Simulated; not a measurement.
**Ti in [Ar] 3d2 4s2: an all-electron calculation**

Wanted: eigenvalues, radial structure and energy terms of neutral titanium.

Method: scalar-relativistic Kohn-Sham, PBE, spin-polarised, spherical densities, finite nucleus; open shells are filled with parallel spins first. Code: a radial shooting solver on a logarithmic mesh, Libxc functionals.

## Step 1: The atom as given

```
element            : titanium (Z = 22)
charge             : 0
electrons          : 22
configuration      : [Ar] 3d2 4s2
nuclear rms radius : 3.5921 fm
```

Outer shells as boxes (Hund's rule):

Ti
```
[Ar] core
3d [↑ ][↑ ][  ][  ][  ]
4s [↑↓]
```

## Step 2: The run

Input:

```text
Z 22
configuration [Ar] 3d2 4s2 4p0 5s0 4d0 4f0
relativity scalar-relativistic
functional pbe,pbe
spin polarised
nucleus finite rms 3.5921 fm
c 137.035999084
```

The run is started by

```console
$ python run_ks.py task.json out
```

The same process makes all the runs of this session.

What does the calculation give?

The runs gave:

| quantity | value |
| --- | --- |
| total energy | -853.59003 hartree |
| exchange-correlation share of it | 4.92 % |
| −T/E | 1.0084 |
| highest occupied level | 4s down, -4.174 eV |
| most extended occupied level | 4s down, <r> = 3.61 bohr |
| radius at density 0.001 e/bohr³ | 4.84 bohr |
| maxima of the radial density | 3 |
| ionisation energy, NIST | 6.828 (exp.) eV |

What this shows: The radial density shows 3 maxima for 4 occupied principal shells; where shells overlap, one shows as a shoulder or not at all. −T/E is 1.008: with relativity the kinetic term as defined here no longer equals −E. Minus the highest eigenvalue, 4.174 eV, is 61 % of the tabulated ionisation energy (6.828 eV); the potential of a semilocal functional falls off too fast, so its top eigenvalue is too shallow. Open shells are spherical and high-spin; term and fine-structure splittings are not resolved.

**Sources of the measured values.**

From NIST: ionisation energy of Ti 6.82812 eV.

Time and hardware: the run behind this took 0.2 s (wall time) on one thread (processor not recorded).
